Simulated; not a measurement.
## HfB: single point with PBE

Crystal: HfB.

```
Hf B
1.0
     0.00000    2.31000    2.31000
     2.31000    0.00000    2.31000
     2.31000    2.31000    0.00000
Hf B
1 1
Direct
  0.50000 0.50000 0.50000
  0.00000 0.00000 0.00000
```

| Quantity | Value |
| --- | --- |
| Program | unnamed code |
| Task | single point |
| Functional | PBE |
| Potentials or basis | built-in PAW |
| Cutoff | 420 eV (not typed: the program's choice for these potentials) |
| k mesh | 10 × 10 × 10 |
| Occupations | gaussian, width 0.022 eV |
| Spin | no spin polarisation |

The pressure is 29.3 GPa. The band gap on the k mesh is none (metal or under the smearing width).

Levels at points of the mesh, in eV from the Fermi level:
```csv
k point,band 13,band 14,band 15,band 16,band 17,band 18
"(0.00, 0.00, 0.00)",2.19,2.19,2.19,4.03,4.03,4.03
"(0.00, 0.00, -0.50)",-4.01,-1.38,-1.38,6.52,6.52,7.57
"(0.00, -0.50, -0.50)",-1.10,-0.91,2.42,2.42,6.23,7.89
```

It took 0.69 s on 2 threads of Intel(R) Xeon(R) 6975P-C (Granite Rapids), on a shared host, peak memory 0.36 GiB.

Caveat: the pressure on the cell as given is tens of GPa. The run has no spin-orbit coupling, so splittings on Hf are missing.
